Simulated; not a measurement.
**The first electron to leave Am⁷⁺**

Am⁷⁺ stands in [Hg] 5f4 6p4. From which sub-shell is an electron easiest to take? Each removal is a run of its own. The parent's configuration is the lowest that an earlier search found at this level.

Program: a radial shooting solver on a logarithmic mesh, Libxc functionals. Level of theory: non-relativistic Kohn-Sham, PBE, spin-polarised, spherical densities, point nucleus; open shells are filled with parallel spins first. These are calculated values, not measurements, unless marked.

8 further runs of the same task are left out: 1 that didn't finish, 7 set aside as unsound or not needed.

## (1) What is computed

- element: americium (Z = 95)
- charge: +7
- electrons: 88
- configuration: [Hg] 5f4 6p4

The outer shells:

Am⁷⁺
```
[Hg] core
5f [↑ ][↑ ][↑ ][↑ ][  ][  ][  ]
6p [↑↓][↑ ][↑ ]
```

In the logs a row gives level, spin channel, occupation and eigenvalue; Etot, Ekin, Encl (electron-nucleus), Eh (Hartree) and Exc are energies, all in hartree; err is the last residual, it the number of iterations.

## (2) The parent, Am⁷⁺

The parent was computed earlier with the same settings: E = -27688.404377 hartree. Its outer levels (eV):

```
  level  occupation  energy (eV)
  5d up           5      -212.59
5d down           5      -209.27
  6s up           1      -119.31
6s down           1      -115.39
  6p up           3      -101.70
  5f up           4      -101.38
6p down           1      -98.037
5f down           0      -97.553
```

## (3) Remove 6p: [Hg] 5f4 6p3

Settings of this run:

```text
Z 95
configuration [Hg] 5f4 6p3
relativity non-relativistic
functional pbe,pbe
spin polarised
nucleus point
```

What it wrote:

```text
1s      1   1.0000       -3950.40346761
2s      1   1.0000        -693.01481295
2p      1   3.0000        -671.36541519
3s      1   1.0000        -179.54143488
3p      1   3.0000        -168.87970201
3d      1   5.0000        -148.95919838
4s      1   1.0000         -49.05922621
4p      1   3.0000         -44.08208729
4d      1   5.0000         -34.78855102
4f      1   7.0000         -21.87438470
5s      1   1.0000         -13.87609709
5p      1   3.0000         -11.89981586
5d      1   5.0000          -8.41211720
5f      1   4.0000          -4.31052003
6s      1   1.0000          -4.92906656
6p      1   3.0000          -4.26588352
1s      2   1.0000       -3950.39764032
2s      2   1.0000        -693.01019357
2p      2   3.0000        -671.35957964
3s      2   1.0000        -179.50922909
3p      2   3.0000        -168.84901937
3d      2   5.0000        -148.93579856
4s      2   1.0000         -49.04257804
4p      2   3.0000         -44.06414729
4d      2   5.0000         -34.76789582
4f      2   7.0000         -21.84542592
5s      2   1.0000         -13.76214925
5p      2   3.0000         -11.78039037
5d      2   5.0000          -8.27923900
5f      2   0.0000          -4.14658126
6s      2   1.0000          -4.73236633
6p      2   0.0000          -4.07726795
Etot -27684.56495850704
Ekin 27679.43635490389
Encl -65320.89393250739
Eh 10411.79482078063
Exc -454.9022016841702
err 9.019482448947297e-09
it 14
```

E − E(parent) = 104.48 eV.

## (4) Remove 5f: [Hg] 5f3 6p4

Settings of this run:

```text
Z 95
configuration [Hg] 5f3 6p4
relativity non-relativistic
functional pbe,pbe
spin polarised
nucleus point
```

What it wrote:

```text
1s      1   1.0000       -3950.59644956
2s      1   1.0000        -693.23353339
2p      1   3.0000        -671.57915634
3s      1   1.0000        -179.77435914
3p      1   3.0000        -169.11231308
3d      1   5.0000        -149.19193891
4s      1   1.0000         -49.28188074
4p      1   3.0000         -44.30455916
4d      1   5.0000         -35.01111886
4f      1   7.0000         -22.09917331
5s      1   1.0000         -14.06145902
5p      1   3.0000         -12.07992420
5d      1   5.0000          -8.57839059
5f      1   3.0000          -4.43761867
6s      1   1.0000          -4.98631793
6p      1   3.0000          -4.31434913
1s      2   1.0000       -3950.59243832
2s      2   1.0000        -693.23013059
2p      2   3.0000        -671.57500936
3s      2   1.0000        -179.74951194
3p      2   3.0000        -169.08873528
3d      2   5.0000        -149.17401980
4s      2   1.0000         -49.26944041
4p      2   3.0000         -44.29115222
4d      2   5.0000         -34.99560449
4f      2   7.0000         -22.07716276
5s      2   1.0000         -13.97429184
5p      2   3.0000         -11.98887867
5d      2   5.0000          -8.47839019
5f      2   0.0000          -4.31973470
6s      2   1.0000          -4.85556911
6p      2   1.0000          -4.19039909
Etot -27684.325308824944
Ekin 27679.189915296993
Encl -65302.9375488215
Eh 10393.798658391894
Exc -454.376333692328
err 7.3758435096524995e-09
it 14
```

E − E(parent) = 111.00 eV.

## (5) Remove 6s: [Xe] 4f14 5d10 5f4 6s1 6p4

Settings of this run:

```text
Z 95
configuration [Xe] 4f14 5d10 5f4 6s1 6p4
relativity non-relativistic
functional pbe,pbe
spin polarised
nucleus point
```

What it wrote:

```text
1s      1   1.0000       -3950.43369885
2s      1   1.0000        -693.04590739
2p      1   3.0000        -671.39573279
3s      1   1.0000        -179.57358188
3p      1   3.0000        -168.91163778
3d      1   5.0000        -148.99104557
4s      1   1.0000         -49.09174885
4p      1   3.0000         -44.11455235
4d      1   5.0000         -34.82100876
4f      1   7.0000         -21.90687734
5s      1   1.0000         -13.90752441
5p      1   3.0000         -11.93106770
5d      1   5.0000          -8.44275116
5f      1   4.0000          -4.33780156
6s      1   1.0000          -4.94712597
6p      1   3.0000          -4.28171574
1s      2   1.0000       -3950.42742288
2s      2   1.0000        -693.04071277
2p      2   3.0000        -671.38996380
3s      2   1.0000        -179.54083945
3p      2   3.0000        -168.88067454
3d      2   5.0000        -148.96745266
4s      2   1.0000         -49.07447759
4p      2   3.0000         -44.09607461
4d      2   5.0000         -34.79984562
4f      2   7.0000         -21.87741672
5s      2   1.0000         -13.79198910
5p      2   3.0000         -11.80978146
5d      2   5.0000          -8.30727568
5f      2   0.0000          -4.17074666
6s      2   0.0000          -4.75022620
6p      2   1.0000          -4.09465949
Etot -27683.90962166732
Ekin 27678.784536084808
Encl -65316.982712428435
Eh 10409.142728661143
Exc -454.85417398483514
err 8.829664768504962e-09
it 14
```

E − E(parent) = 122.31 eV.

## (6) Remove 5d: [Xe] 4f14 5d9 5f4 6s2 6p4

Settings of this run:

```text
Z 95
configuration [Xe] 4f14 5d9 5f4 6s2 6p4
relativity non-relativistic
functional pbe,pbe
spin polarised
nucleus point
```

What it wrote:

```text
1s      1   1.0000       -3950.78584662
2s      1   1.0000        -693.41076800
2p      1   3.0000        -671.76162655
3s      1   1.0000        -179.91212523
3p      1   3.0000        -169.25128594
3d      1   5.0000        -149.33669708
4s      1   1.0000         -49.41141295
4p      1   3.0000         -44.43467484
4d      1   5.0000         -35.14279284
4f      1   7.0000         -22.22911930
5s      1   1.0000         -14.17397716
5p      1   3.0000         -12.18918526
5d      1   5.0000          -8.67897530
5f      1   4.0000          -4.51313330
6s      1   1.0000          -5.01675516
6p      1   3.0000          -4.33953972
1s      2   1.0000       -3950.78159037
2s      2   1.0000        -693.39666587
2p      2   3.0000        -671.74926609
3s      2   1.0000        -179.87454872
3p      2   3.0000        -169.21579996
3d      2   5.0000        -149.30647542
4s      2   1.0000         -49.38948105
4p      2   3.0000         -44.41088599
4d      2   5.0000         -35.11448871
4f      2   7.0000         -22.19157913
5s      2   1.0000         -14.01982467
5p      2   3.0000         -12.03029229
5d      2   4.0000          -8.51111579
5f      2   0.0000          -4.33658764
6s      2   1.0000          -4.86060003
6p      2   1.0000          -4.19487040
Etot -27680.30563159194
Ekin 27675.183722029604
Encl -65285.148055095255
Eh 10383.924267898801
Exc -454.26556642508655
err 7.313711527445142e-09
it 14
```

E − E(parent) = 220.38 eV.

## (7) What came out

```
     case         final configuration  Δ-SCF (eV)  −ε of the level emptied (eV)
remove 6p                [Hg] 5f4 6p3      104.48                        98.037
remove 5f                [Hg] 5f3 6p4      111.00                        101.38
remove 6s  [Xe] 4f14 5d10 5f4 6s1 6p4      122.31                        115.39
remove 5d   [Xe] 4f14 5d9 5f4 6s2 6p4      220.38                        209.27
```

What this shows: The 6p electron leaves first, at 104.48 eV; the next cheapest, 5f, costs 111.00 eV. 6p is also the highest occupied level of the parent. NIST lists 110 eV (theoretical); its ground configuration differs from the one found lowest here for the parent and the ion. Relativity is left out here, which matters for elements this heavy. Open shells are spherical and high-spin; term and fine-structure splittings are not resolved.

Time and hardware: 5 timed runs behind this took 0.22 to 0.23 s of wall time each (median 0.22 s), on one thread (processor not recorded).
